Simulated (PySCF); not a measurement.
# Ways to converge the SCF of GeP⁻

Do solver options change the result for GeP⁻, or only the number of cycles?

The runs use PySCF 2.14.0; each script names its method and basis.

1 further run of the same task is left out (it didn't finish).

## 1. The system as given

GeP⁻: 2 atoms, charge -1, spin multiplicity 1.

Bond lengths: Ge1–P2 2.441 Å.

## 2. The run that the others are compared with

input.py reads:

```python
from pyscf import gto, scf, mp

mol = gto.M(
    atom='Ge 0 0 0; P 0 0 2.441',
    basis='ano-rcc-vdzp',
    charge=-1,
    spin=0,
    verbose=4,
)
mf = scf.RHF(mol)
mf = mf.sfx2c1e()
mf = mf.density_fit(auxbasis='def2-universal-jkfit')
mf.kernel()
mp.MP2(mf, frozen=14).kernel()
mf.dip_moment()
print('orbital energies (hartree):', mf.mo_energy[..., max(0, mol.nelec[1]-3):mol.nelec[0]+3].round(4))
```

Launch:

```
> OMP_NUM_THREADS=1 python input.py
```

Its log is not repeated here.

In short: E(SCF) = -2438.635563 Eh, 11 cycles, E(MP2) − E(SCF) = -0.38851 Eh.

The bond length is a typed value, not an optimised one. The dipole of an ion depends on the origin.

## 3. Initial guess 1e

Run 1 changes initial guess: minao → 1e.

input.py: that of step 2 with these lines changed.

```diff
@@ -12,2 +12,3 @@
 mf = mf.density_fit(auxbasis='def2-universal-jkfit')
+mf.init_guess = '1e'
 mf.kernel()
```

Launch:

```
> OMP_NUM_THREADS=1 python input.py
```

Log (excerpt; [...] marks lines left out):

```text
[lines on the frontier levels of each cycle are left out]
PySCF version 2.14.0

[INPUT] verbose = 4
[INPUT] num. atoms = 2
[INPUT] num. electrons = 48
[INPUT] charge = -1
[INPUT] spin (= nelec alpha-beta = 2S) = 0
[INPUT] symmetry False subgroup None
[INPUT] Mole.unit = angstrom
[INPUT] Symbol           X                Y                Z      unit          X                Y                Z       unit  Magmom
[INPUT]  1 Ge     0.000000000000   0.000000000000   0.000000000000 AA    0.000000000000   0.000000000000   0.000000000000 Bohr   0.0
[INPUT]  2 P      0.000000000000   0.000000000000   2.441000000000 AA    0.000000000000   0.000000000000   4.612821470063 Bohr   0.0

nuclear repulsion = 104.057788300533
number of shells = 6
number of NR pGTOs = 204
number of NR cGTOs = 45
basis = ano-rcc-vdzp
ecp = {}

******** <class 'pyscf.df.df_jk.DFsfX2C1eRHF'> ********
method = DFsfX2C1eRHF
initial guess = 1e
damping factor = 0
level_shift factor = 0
DIIS = <class 'pyscf.scf.diis.CDIIS'>
diis_start_cycle = 1
diis_space = 8
diis_damp = 0
SCF conv_tol = 1e-09
SCF conv_tol_grad = None
SCF max_cycles = 50
direct_scf = False

******** <class 'pyscf.x2c.sfx2c1e.SpinFreeX2CHelper'> ********
approx = 1e
xuncontract = 1
Set gradient conv threshold to 3.16228e-05
Initial guess from hcore.
******** <class 'pyscf.df.df.DF'> ********
auxbasis = def2-universal-jkfit
init E= -2392.7884969353
cycle= 1 E= -2209.01122445867  delta_E=  184  |g|= 13.4  |ddm|= 14.7
cycle= 2 E= -2263.50925155368  delta_E= -54.5  |g|= 2.96  |ddm|= 16.2
cycle= 3 E= -2206.41186417885  delta_E= 57.1  |g|= 13.5  |ddm|= 20.8
cycle= 4 E= -2206.24936319737  delta_E= 0.163  |g|= 13.7  |ddm|= 0.0229
cycle= 5 E= -2334.95758214195  delta_E= -129  |g|= 8.86  |ddm|= 17.5
cycle= 6 E= -2335.93376714832  delta_E= -0.976  |g|= 7.86  |ddm|= 0.302

cycle= 7 E= -2425.38143466957  delta_E= -89.4  |g|= 7.31  |ddm|= 6.45

cycle= 8 E= -2423.9558572916  delta_E= 1.43  |g|= 8.41  |ddm|= 0.337
cycle= 9 E= -2429.98174789264  delta_E= -6.03  |g|= 3.22  |ddm|= 1.98
cycle= 10 E= -2436.06010798761  delta_E= -6.08  |g|= 1.75  |ddm|= 3.21
cycle= 11 E= -2430.19825740469  delta_E= 5.86  |g|= 4.09  |ddm|= 5.77
cycle= 12 E= -2437.01886991607  delta_E= -6.82  |g|= 1.46  |ddm|= 3.84
cycle= 13 E= -2438.46219658098  delta_E= -1.44  |g|= 0.561  |ddm|= 4.36
cycle= 14 E= -2438.62971655629  delta_E= -0.168  |g|= 0.137  |ddm|= 1.05
cycle= 15 E= -2438.6249520969  delta_E= 0.00476  |g|= 0.144  |ddm|= 0.421
cycle= 16 E= -2438.63499416603  delta_E= -0.01  |g|= 0.0296  |ddm|= 0.214
cycle= 17 E= -2438.63550198009  delta_E= -0.000508  |g|= 0.0103  |ddm|= 0.0813
cycle= 18 E= -2438.63555486313  delta_E= -5.29e-05  |g|= 0.0029  |ddm|= 0.0204
cycle= 19 E= -2438.63556142447  delta_E= -6.56e-06  |g|= 0.0013  |ddm|= 0.0107
cycle= 20 E= -2438.63556332874  delta_E= -1.9e-06  |g|= 0.000316  |ddm|= 0.00848
cycle= 21 E= -2438.63556341004  delta_E= -8.13e-08  |g|= 2.76e-05  |ddm|= 0.00182
cycle= 22 E= -2438.63556341048  delta_E= -4.4e-10  |g|= 2.7e-06  |ddm|= 5.3e-05
Extra cycle  E= -2438.63556341049  delta_E= -2.73e-12  |g|= 9.77e-07  |ddm|= 4.92e-06
converged SCF energy = -2438.63556341049

******** <class 'pyscf.mp.dfmp2.DFRMP2'> ********
nocc = 10, nmo = 31
frozen orbitals 14
E(DFRMP2) = -2439.0240776816  E_corr = -0.388514271116438
E(SCS-DFRMP2) = -2438.9947724521  E_corr = -0.359209041609226
E_corr(same-spin) = -0.123470865842885
E_corr(oppo-spin) = -0.265043405273553
Dipole moment(X, Y, Z, Debye):  0.00000, -0.00000, -8.66798
orbital energies (hartree): [-0.1091 -0.0669 -0.0669  0.2143  0.2143  0.3251]
```

Wall time 2 s (1 thread of Arm Neoverse N1, shared host); peak memory 0.14 GiB.

Result: E(SCF) = -2438.635563 Eh (no change), 22 cycles, E(MP2) − E(SCF) = -0.38851 Eh.

## 4. Convergence threshold 1e-05 hartree

Run 2 changes convergence threshold: default → 1e-05 hartree.

input.py: that of step 2 with these lines changed.

```diff
@@ -12,2 +12,3 @@
 mf = mf.density_fit(auxbasis='def2-universal-jkfit')
+mf.conv_tol = 1e-05
 mf.kernel()
```

Launch:

```
> OMP_NUM_THREADS=1 python input.py
```

Log (excerpt; [...] marks lines left out):

```text
[lines on the frontier levels of each cycle are left out]
[... 22 set-up lines left out, the same as in an earlier log ...]
initial guess = minao
[... 6 set-up lines left out, the same as in an earlier log ...]
SCF conv_tol = 1e-05
[... 7 set-up lines left out, the same as in an earlier log ...]
Set gradient conv threshold to 0.00316228
Initial guess from minao.
[... 2 set-up lines left out, the same as in an earlier log ...]
init E= -2438.27736744457
cycle= 1 E= -2438.49988009216  delta_E= -0.223  |g|= 0.509  |ddm|= 2.09
cycle= 2 E= -2438.30857828222  delta_E= 0.191  |g|= 0.85  |ddm|= 2.29
cycle= 3 E= -2438.63452829294  delta_E= -0.326  |g|= 0.0449  |ddm|= 1.43
cycle= 4 E= -2438.63541436702  delta_E= -0.000886  |g|= 0.0225  |ddm|= 0.104
cycle= 5 E= -2438.63553459808  delta_E= -0.00012  |g|= 0.00681  |ddm|= 0.0315
cycle= 6 E= -2438.63556244759  delta_E= -2.78e-05  |g|= 0.001  |ddm|= 0.0178
cycle= 7 E= -2438.63556324457  delta_E= -7.97e-07  |g|= 0.000291  |ddm|= 0.00241
Extra cycle  E= -2438.635563334  delta_E= -8.94e-08  |g|= 0.000172  |ddm|= 0.00104
converged SCF energy = -2438.635563334

******** <class 'pyscf.mp.dfmp2.DFRMP2'> ********
nocc = 10, nmo = 31
frozen orbitals 14
E(DFRMP2) = -2439.02405173122  E_corr = -0.388488397215258
E(SCS-DFRMP2) = -2438.9947477292  E_corr = -0.35918439519597
E_corr(same-spin) = -0.123463478610392
E_corr(oppo-spin) = -0.265024918604866
Dipole moment(X, Y, Z, Debye):  0.00000, -0.00000, -8.67050
orbital energies (hartree): [-0.1091 -0.0669 -0.0669  0.2143  0.2143  0.3251]
```

Wall time 1.6 s (1 thread of Arm Neoverse N1, shared host).

This run: E(SCF) = -2438.635563 Eh (no change), 7 cycles, E(MP2) − E(SCF) = -0.38849 Eh.

## 5. DIIS space 4

Run 3 changes DIIS space: default → 4.

input.py: that of step 2 with these lines changed.

```diff
@@ -12,2 +12,3 @@
 mf = mf.density_fit(auxbasis='def2-universal-jkfit')
+mf.diis_space = 4
 mf.kernel()
```

Launch:

```
> OMP_NUM_THREADS=1 python input.py
```

Log (excerpt; [...] marks lines left out):

```text
[lines on the frontier levels of each cycle are left out]
[... 27 set-up lines left out, the same as in an earlier log ...]
diis_space = 4
[... 13 set-up lines left out, the same as in an earlier log ...]
init E= -2438.27736744457
cycle= 1 E= -2438.49988009216  delta_E= -0.223  |g|= 0.509  |ddm|= 2.09
cycle= 2 E= -2438.30857828222  delta_E= 0.191  |g|= 0.85  |ddm|= 2.29
cycle= 3 E= -2438.63452829294  delta_E= -0.326  |g|= 0.0449  |ddm|= 1.43
cycle= 4 E= -2438.63541436702  delta_E= -0.000886  |g|= 0.0225  |ddm|= 0.104
cycle= 5 E= -2438.63553459808  delta_E= -0.00012  |g|= 0.00681  |ddm|= 0.0315
cycle= 6 E= -2438.63556244224  delta_E= -2.78e-05  |g|= 0.00102  |ddm|= 0.0176
cycle= 7 E= -2438.6355632126  delta_E= -7.7e-07  |g|= 0.000392  |ddm|= 0.00243
cycle= 8 E= -2438.63556333235  delta_E= -1.2e-07  |g|= 0.00016  |ddm|= 0.00113
cycle= 9 E= -2438.63556337633  delta_E= -4.4e-08  |g|= 0.000136  |ddm|= 0.000757
cycle= 10 E= -2438.63556340263  delta_E= -2.63e-08  |g|= 5.59e-05  |ddm|= 0.000756
cycle= 11 E= -2438.63556340995  delta_E= -7.31e-09  |g|= 1.77e-05  |ddm|= 0.000548
cycle= 12 E= -2438.63556341039  delta_E= -4.4e-10  |g|= 1.01e-05  |ddm|= 0.000101
Extra cycle  E= -2438.63556341041  delta_E= -2.68e-11  |g|= 9.65e-06  |ddm|= 3.88e-05
converged SCF energy = -2438.63556341041

******** <class 'pyscf.mp.dfmp2.DFRMP2'> ********
nocc = 10, nmo = 31
frozen orbitals 14
E(DFRMP2) = -2439.02407663741  E_corr = -0.388513227001483
E(SCS-DFRMP2) = -2438.99477147859  E_corr = -0.359208068181044
E_corr(same-spin) = -0.123470543331618
E_corr(oppo-spin) = -0.265042683669865
Dipole moment(X, Y, Z, Debye):  0.00000, -0.00000, -8.66819
orbital energies (hartree): [-0.1091 -0.0669 -0.0669  0.2143  0.2143  0.3251]
```

It took 1.7 s on 1 thread of Arm Neoverse N1, shared host.

Outcome: E(SCF) = -2438.635563 Eh (no change), 12 cycles, E(MP2) − E(SCF) = -0.38851 Eh.

## 6. Initial guess mod_huckel

Run 4 changes initial guess: minao → mod_huckel.

input.py: that of step 2 with these lines changed.

```diff
@@ -12,2 +12,3 @@
 mf = mf.density_fit(auxbasis='def2-universal-jkfit')
+mf.init_guess = 'mod_huckel'
 mf.kernel()
```

Launch:

```
> OMP_NUM_THREADS=1 python input.py
```

Log:

```text
[... 22 set-up lines left out, the same as in an earlier log ...]
initial guess = mod_huckel
[... 15 set-up lines left out, the same as in an earlier log ...]
Initial guess from on-the-fly Huckel, doi:10.1021/acs.jctc.8b01089,
employing the updated GWH rule from doi:10.1021/ja00480a005.
Spherically averaged atomic HF for {'Ge', 'P'}
[... 1 set-up line left out, the same as in an earlier log ...]
******** <class 'pyscf.scf.atom_hf.AtomSphAverageRHF'> ********
method = AtomSphAverageRHF
[... 10 set-up lines left out, the same as in an earlier log ...]
direct_scf = True
direct_scf_tol = 1e-13
atom = Ge
[... 2 set-up lines left out, the same as in an earlier log ...]
init E= -2061.78479087224
cycle= 1 E= -2061.81918334691  delta_E= -0.0344  |g|=    0  |ddm|= 0.268
cycle= 2 E= -2061.82141955872  delta_E= -0.00224  |g|=    0  |ddm|= 0.0929
cycle= 3 E= -2061.82352105854  delta_E= -0.0021  |g|=    0  |ddm|= 0.0377
cycle= 4 E= -2061.82352198384  delta_E= -9.25e-07  |g|=    0  |ddm|= 0.00164
cycle= 5 E= -2061.82352200709  delta_E= -2.32e-08  |g|=    0  |ddm|= 0.000241
cycle= 6 E= -2061.82352200761  delta_E= -5.21e-10  |g|=    0  |ddm|= 5.36e-05
Extra cycle  E= -2061.82352200761  delta_E= 1.36e-12  |g|=    0  |ddm|= 1.46e-06
Atomic HF for atom  Ge  converged. SCF energy = -2061.82352200761

******** <class 'pyscf.scf.atom_hf.AtomSphAverageRHF'> ********
method = AtomSphAverageRHF
initial guess = minao
damping factor = 0
level_shift factor = 0
DIIS = <class 'pyscf.scf.diis.CDIIS'>
diis_start_cycle = 1
diis_space = 8
diis_damp = 0
SCF conv_tol = 1e-09
SCF conv_tol_grad = None
SCF max_cycles = 50
direct_scf = True
direct_scf_tol = 1e-13
atom = P
Set gradient conv threshold to 3.16228e-05
[... 1 set-up line as earlier in the session ...]
init E= -340.157057445274
cycle= 1 E= -340.177849420773  delta_E= -0.0208  |g|=    0  |ddm|= 0.289
cycle= 2 E= -340.179060060485  delta_E= -0.00121  |g|=    0  |ddm|= 0.0731
cycle= 3 E= -340.179143723775  delta_E= -8.37e-05  |g|=    0  |ddm|= 0.0168
cycle= 4 E= -340.179147856858  delta_E= -4.13e-06  |g|=    0  |ddm|= 0.00439
cycle= 5 E= -340.179147857238  delta_E= -3.81e-10  |g|=    0  |ddm|= 4.11e-05
Extra cycle  E= -340.179147857238  delta_E= -1.71e-13  |g|=    0  |ddm|= 1.51e-06
Atomic HF for atom  P  converged. SCF energy = -340.179147857238

  HOMO = -0.0750646209737869  LUMO = -0.0582238377139429  gap/eV = 0.45826
******** <class 'pyscf.df.df.DF'> ********
auxbasis = def2-universal-jkfit
init E= -2438.28717524916
  HOMO = -0.020049002078283  LUMO = 0.186117640962018  gap/eV = 5.61008
cycle= 1 E= -2437.78419299523  delta_E= 0.503  |g|= 1.33  |ddm|= 3.64
  HOMO = 0.00893476123436798  LUMO = 0.189829942937575  gap/eV = 4.92241
cycle= 2 E= -2437.36942681613  delta_E= 0.415  |g|= 1.69  |ddm|= 4.25
  HOMO = -0.0255299950246702  LUMO = 0.206598747351162  gap/eV = 6.31654
cycle= 3 E= -2438.61065868044  delta_E= -1.24  |g|= 0.221  |ddm|= 2.19
  HOMO = -0.067916140332703  LUMO = 0.20895848767819  gap/eV = 7.53414
cycle= 4 E= -2438.63437298471  delta_E= -0.0237  |g|= 0.0476  |ddm|= 0.412
  HOMO = -0.0686216259260614  LUMO = 0.213878462114466  gap/eV = 7.68722
cycle= 5 E= -2438.63542135738  delta_E= -0.00105  |g|= 0.0156  |ddm|= 0.101
  HOMO = -0.0662874259982664  LUMO = 0.214630160359411  gap/eV = 7.64416
cycle= 6 E= -2438.63554568972  delta_E= -0.000124  |g|= 0.00435  |ddm|= 0.0397
  HOMO = -0.0667936066372722  LUMO = 0.214343023158623  gap/eV = 7.65012
cycle= 7 E= -2438.63555867608  delta_E= -1.3e-05  |g|= 0.00118  |ddm|= 0.0108
  HOMO = -0.0669572236660053  LUMO = 0.214301656466556  gap/eV = 7.65344
cycle= 8 E= -2438.63556199224  delta_E= -3.32e-06  |g|= 0.000999  |ddm|= 0.00839
  HOMO = -0.0668604728108429  LUMO = 0.214350349084134  gap/eV = 7.65214
cycle= 9 E= -2438.63556322035  delta_E= -1.23e-06  |g|= 0.000491  |ddm|= 0.00635
  HOMO = -0.0668703438458383  LUMO = 0.214317424320903  gap/eV = 7.65151
cycle= 10 E= -2438.63556340437  delta_E= -1.84e-07  |g|= 0.000116  |ddm|= 0.00291
  HOMO = -0.066873398049397  LUMO = 0.214326484131554  gap/eV = 7.65184
cycle= 11 E= -2438.63556341045  delta_E= -6.08e-09  |g|= 7.14e-06  |ddm|= 0.000235
  HOMO = -0.0668730530589283  LUMO = 0.214326901521565  gap/eV = 7.65184
cycle= 12 E= -2438.63556341049  delta_E= -4.18e-11  |g|= 1.1e-06  |ddm|= 2.21e-05
  HOMO = -0.0668730850870801  LUMO = 0.214326653459068  gap/eV = 7.65183
Extra cycle  E= -2438.63556341048  delta_E= 2.73e-12  |g|= 1.07e-06  |ddm|= 3.12e-06
converged SCF energy = -2438.63556341048

******** <class 'pyscf.mp.dfmp2.DFRMP2'> ********
nocc = 10, nmo = 31
frozen orbitals 14
E(DFRMP2) = -2439.0240776103  E_corr = -0.388514199816624
E(SCS-DFRMP2) = -2438.99477238863  E_corr = -0.35920897814825
E_corr(same-spin) = -0.123470840344267
E_corr(oppo-spin) = -0.265043359472357
Dipole moment(X, Y, Z, Debye):  0.00000, -0.00000, -8.66798
orbital energies (hartree): [-0.1091 -0.0669 -0.0669  0.2143  0.2143  0.3251]
```

Run time: 3.2 s. Hardware: 1 thread of Arm Neoverse N1, shared host.

This run: E(SCF) = -2438.635563 Eh (no change), 12 cycles, E(MP2) − E(SCF) = -0.38851 Eh.

## 7. Point-group symmetry on

Run 5 changes point-group symmetry: off → on.

input.py: that of step 2 with these lines changed.

```diff
@@ -7,2 +7,3 @@
     spin=0,
+    symmetry=True,
     verbose=4,
```

Launch:

```
> OMP_NUM_THREADS=1 python input.py
```

Log (excerpt; [...] marks lines left out):

```text
[lines on the frontier levels of each cycle are left out]
[... 7 set-up lines left out, the same as in an earlier log ...]
[INPUT] symmetry True subgroup None
[... 6 set-up lines left out, the same as in an earlier log ...]
point group symmetry = Coov
symmetry origin: [0.         0.         1.47217706]
symmetry axis x: [1. 0. 0.]
symmetry axis y: [0. 1. 0.]
symmetry axis z: [0. 0. 1.]
num. orbitals of irrep A1 = 19
num. orbitals of irrep E1x = 10
num. orbitals of irrep E1y = 10
num. orbitals of irrep E2x = 3
num. orbitals of irrep E2y = 3
[... 6 set-up lines left out, the same as in an earlier log ...]
******** <class 'pyscf.df.df_jk.DFsfX2C1eSymAdaptedRHF'> ********
method = DFsfX2C1eSymAdaptedRHF
[... 15 set-up lines left out, the same as in an earlier log ...]
Freeze 0 electrons in irreps []
    48 free electrons in irreps A1 E1x E1y E2x E2y
[... 4 set-up lines left out, the same as in an earlier log ...]
init E= -2438.27736744457
cycle= 1 E= -2438.49988009211  delta_E= -0.223  |g|= 0.509  |ddm|= 2.09
cycle= 2 E= -2438.30857828216  delta_E= 0.191  |g|= 0.85  |ddm|= 2.29
cycle= 3 E= -2438.63452829294  delta_E= -0.326  |g|= 0.0449  |ddm|= 1.43
cycle= 4 E= -2438.63541436702  delta_E= -0.000886  |g|= 0.0225  |ddm|= 0.104
cycle= 5 E= -2438.63553459808  delta_E= -0.00012  |g|= 0.00681  |ddm|= 0.0315
cycle= 6 E= -2438.63556244759  delta_E= -2.78e-05  |g|= 0.001  |ddm|= 0.0178
cycle= 7 E= -2438.63556324457  delta_E= -7.97e-07  |g|= 0.000291  |ddm|= 0.00241
cycle= 8 E= -2438.63556334385  delta_E= -9.93e-08  |g|= 0.000169  |ddm|= 0.00104
cycle= 9 E= -2438.63556339434  delta_E= -5.05e-08  |g|= 8.89e-05  |ddm|= 0.00104
cycle= 10 E= -2438.63556341026  delta_E= -1.59e-08  |g|= 9.63e-06  |ddm|= 0.000887
cycle= 11 E= -2438.63556341049  delta_E= -2.25e-10  |g|= 1.27e-06  |ddm|= 0.000115
Extra cycle  E= -2438.63556341048  delta_E= 9.09e-13  |g|= 1.06e-06  |ddm|= 3.4e-06
converged SCF energy = -2438.63556341048

******** <class 'pyscf.mp.dfmp2.DFRMP2'> ********
nocc = 10, nmo = 31
frozen orbitals 14
E(DFRMP2) = -2439.02407761144  E_corr = -0.388514200952161
E(SCS-DFRMP2) = -2438.99477238957  E_corr = -0.359208979081481
E_corr(same-spin) = -0.123470840839745
E_corr(oppo-spin) = -0.265043360112416
Dipole moment(X, Y, Z, Debye): -0.00000,  0.00000, -8.66798
orbital energies (hartree): [-0.1091 -0.0669 -0.0669  0.2143  0.2143  0.3251]
```

It took 1.7 s on 1 thread of Arm Neoverse N1, shared host.

Result: E(SCF) = -2438.635563 Eh (no change), 11 cycles, E(MP2) − E(SCF) = -0.38851 Eh.

## 8. Comparison

```
                                run  E(SCF) (hartree)  from base (eV)  cycles  gap (eV)                            after the SCF
                               base      -2438.635563               0      11      7.65  MP2 correlation -10.572 eV, core frozen
                   initial guess 1e      -2438.635563          0.0000      22      7.65  MP2 correlation -10.572 eV, core frozen
convergence threshold 1e-05 hartree      -2438.635563          0.0000       7      7.65  MP2 correlation -10.571 eV, core frozen
                       DIIS space 4      -2438.635563          0.0000      12      7.65  MP2 correlation -10.572 eV, core frozen
           initial guess mod_huckel      -2438.635563          0.0000      12      7.65  MP2 correlation -10.572 eV, core frozen
            point-group symmetry on      -2438.635563          0.0000      11      7.65  MP2 correlation -10.572 eV, core frozen
```

Wall time on 1 thread of Arm Neoverse N1, shared host, start-up included: base 1.8 s; initial guess 1e 2 s; convergence threshold 1e-05 hartree 1.6 s; DIIS space 4 1.7 s; initial guess mod_huckel 3.2 s; point-group symmetry on 1.7 s.

Distance from each run's final energy (log10 hartree) by cycle:

```
                                run  cycle 1  cycle 2  cycle 3  cycle 5  cycle 8  cycle 12
                               base     -0.9     -0.5     -3.0     -4.5     -7.2      done
                   initial guess 1e      2.4      2.2      2.4      2.0      1.2       0.2
convergence threshold 1e-05 hartree     -0.9     -0.5     -3.0     -4.5     done      done
                       DIIS space 4     -0.9     -0.5     -3.0     -4.5     -7.1     -10.7
           initial guess mod_huckel     -0.1      0.1     -1.6     -3.8     -5.8     -11.0
            point-group symmetry on     -0.9     -0.5     -3.0     -4.5     -7.2      done
```

What this shows: With initial guess 1e or convergence threshold 1e-05 hartree or DIIS space 4 or initial guess mod_huckel or point-group symmetry on the SCF ends at the base energy. The base needs 11 cycles and the run with initial guess 1e needs 22.
